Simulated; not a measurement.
**CH₄S₂Si: inputs that go wrong**

3 inputs were typed for CH₄S₂Si. Each is run as it stands; the log then has to tell whether the result can be used.

Method: the settings change from run to run; program: unnamed code, Gaussian basis.

**1. The molecule**

The geometry comes from an earlier relaxation with PBE0-D4 in a triple-zeta def2 set; it is a stationary point, not always the lowest conformer.

SMILES `SC1[SiH2]S1`, 8 atoms, charge 0, spin multiplicity 1.

Atoms are counted from 1 here; the program's logs count them from 0.

Bond lengths: S1–C2 1.774 Å, S1–H5 1.346 Å, C2–Si3 1.849 Å, C2–S4 1.871 Å, C2–H6 1.086 Å, Si3–S4 2.082 Å, Si3–H7 1.477 Å, Si3–H8 1.478 Å. Angles: C2–S1–H5 98.0°, S1–C2–Si3 118.7°, S1–C2–S4 119.4°, S1–C2–H6 114.1°, Si3–C2–S4 68.1°, Si3–C2–H6 117.7°, S4–C2–H6 111.0°, C2–Si3–S4 56.5°, C2–Si3–H7 117.9°, C2–Si3–H8 119.0°, S4–Si3–H7 119.0°, S4–Si3–H8 119.2°, H7–Si3–H8 113.8°, C2–S4–Si3 55.5°.

As a file:

```xyz
8
CH4S2Si
S     0.1684    1.7573   -0.8221
C    -0.4193    0.3755    0.1228
Si    0.7111   -1.0637    0.3874
S    -1.0186   -1.1567   -0.7673
H    -1.0131    2.1553   -1.3283
H    -1.0922    0.6446    0.9314
H     2.0240   -1.0453   -0.2896
H     0.7315   -1.7243    1.7099
```

**2. Attempt 1**

Contents of in.yaml:

```yaml
crystal:
  periodic: [false, false, false]
  atoms:
    - {symbol: S, position_ang: [0.168385, 1.757306, -0.822117]}
    - {symbol: C, position_ang: [-0.419261, 0.375539, 0.122779]}
    - {symbol: Si, position_ang: [0.711119, -1.063672, 0.387413]}
    - {symbol: S, position_ang: [-1.018551, -1.156660, -0.767332]}
    - {symbol: H, position_ang: [-1.013135, 2.155253, -1.328343]}
    - {symbol: H, position_ang: [-1.092176, 0.644599, 0.931439]}
    - {symbol: H, position_ang: [2.024050, -1.045294, -0.289592]}
    - {symbol: H, position_ang: [0.731469, -1.724270, 1.709854]}
basis:
  gaussian: {orbitals: aug-pcseg-2}
total_charge: 1
magnetization: {spin_polarized: true, initial_magnetization: 1}
hamiltonian: {xc: {name: B2GP-PLYP}}
outputs: {forces: true}
```

Command:

```bash
> dft run in.yaml --threads 2 --pin off --events-out ev --progress --plain --max-ram 4352MiB
```

Standard output:

```text
Error: YAML parse error: error: line 17 column 1: unknown field `outputs`, expected one of crystal, accuracy, basis, kpoints, hamiltonian, magnetization, projection, total_charge, correlation, batch, efield, external_charges, scf, relax, neb, saddle, md, ramp, phonons, dielectric, real_time, elastic, magnetic_configurations, gw, evaluate, workflow, output, checkpoint, execution
  --> <input>:17:1
   |
15 | magnetization: {spin_polarized: true, initial_magnetization: 1}
16 | hamiltonian: {xc: {name: B2GP-PLYP}}
17 | outputs: {forces: true}
   | ^ unknown field `outputs`, expected one of crystal, accuracy, basis, kpoints, hamiltonian, magnetization, projection, total_charge, correlation, batch, efield, external_charges, scf, relax, neb, saddle, md, ramp, phonons, dielectric, real_time, elastic, magnetic_configurations, gw, evaluate, workflow, output, checkpoint, execution
```

Wall time 0.05 s (2 threads of Arm Neoverse V1, shared host).

What is wrong: The program refused the input. The input holds a key that doesn't belong there. It also asks for charge 1 and multiplicity 2, another species or state than the molecule above. To mend it, remove the key, or spell it as the input reference has it, and set charge and spin to those of the species named.

**3. Attempt 2**

Contents of in.yaml:

```yaml
crystal:
  periodic: [true, true, true]
  atoms:
    - {symbol: S, position_ang: [0.162697, 1.731974, -0.780392]}
    - {symbol: C, position_ang: [-0.410460, 0.372745, 0.141757]}
    - {symbol: Si, position_ang: [0.688427, -1.058504, 0.359631]}
    - {symbol: S, position_ang: [-1.039523, -1.171015, -0.774186]}
    - {symbol: H, position_ang: [-0.993412, 2.175554, -1.337546]}
    - {symbol: H, position_ang: [-1.036695, 0.676672, 0.914726]}
    - {symbol: H, position_ang: [2.047377, -1.044359, -0.264976]}
    - {symbol: H, position_ang: [0.688218, -1.696702, 1.688990]}
basis:
  gaussian: {orbitals: cc-pVTZ-DK}
hamiltonian: {xc: {name: r2SCAN50}, dispersion: d3bj}
output: {forces: true}
```

Same command.

Standard output:

```text
Error: YAML parse error: error: line 2 column 3: crystal: missing field `lattice` (a structure is typed as `lattice` and `atoms`, a molecule's as `atoms` in Å alone, or read from a run's directory, `checkpoint`)
 --> <input>:2:3
  |
1 | crystal:
2 |   periodic: [true, true, true]
  |   ^ crystal: missing field `lattice` (a structure is typed as `lattice` and `atoms`, a molecule's as `atoms` in Å alone, or read from a run's directory, `checkpoint`)
3 |   atoms:
4 |     - {symbol: S, position_ang: [0.162697, 1.731974, -0.780392]}
  |
```

It took 0.05 s on 2 threads of Arm Neoverse V1, shared host.

Diagnosis: The program refused the input. The molecule is marked periodic without a cell. Its coordinates are also moved off the relaxed structure. Fix: set periodic to false, or give a lattice.

**4. Attempt 3**

Contents of in.yaml:

```yaml
crystal:
  periodic: [false, false, false]
  atoms:
    - {symbol: S, position_ang: [0.168385, 1.757306, -0.822117]}
    - {symbol: C, position_ang: [-0.419261, 0.375539, 0.122779]}
    - {symbol: Si, position_ang: [0.711119, -1.063672, 0.387413]}
    - {symbol: S, position_ang: [-1.018551, -1.156660, -0.767332]}
    - {symbol: H, position_ang: [-1.013135, 2.155253, -1.328343]}
    - {symbol: H, position_ang: [-1.092176, 0.644599, 0.931439]}
    - {symbol: H, position_ang: [2.024050, -1.045294, -0.289592]}
    - {symbol: H, position_ang: [0.731469, -1.724270, 1.709854]}
basis:
  gaussian: {orbitals: cc-pVTZ-DK, fitting: {mean_field: def2-universal-jkfit}, final_grid: {core_spheres: 20, valence_spheres: 16, degree: 47}}
hamiltonian: {xc: {name: HF}}
correlation: {method: mp2, frozen_orbitals: {S: 9}}
output: {forces: true}
```

Launched as before.

Standard output:

```text
Functional definition: HF
  name "HF"
  cite "Fock, Z. Phys. 61, 126 (1930) doi:10.1007/BF01340294"
  parent pbe
  exchange = exact_x
  correlation = 0
Error: "frozen_orbitals" has no count for C
```

It took 0.05 s on 2 threads of Arm Neoverse V1, shared host.

What is wrong: Refused before any calculation. Frozen orbitals are typed for one element alone, and the program wants a count for each. To mend it, leave frozen_orbitals out, or give every element a count that its core really has.

**5. Summary**

| attempt | level | ended | cause | time |
| --- | --- | --- | --- | --- |
| 1 | B2GP-PLYP/aug-pcseg-2 | refused | the input holds a key that doesn't belong there | 0.05 s |
| 2 | r2SCAN50/cc-pVTZ-DK | refused | the molecule is marked periodic without a cell | 0.05 s |
| 3 | MP2/cc-pVTZ-DK | refused | frozen orbitals are typed for one element alone, and the program wants a count for each | 0.05 s |

**Reading.** 3 refused. A refusal costs next to no computing time.
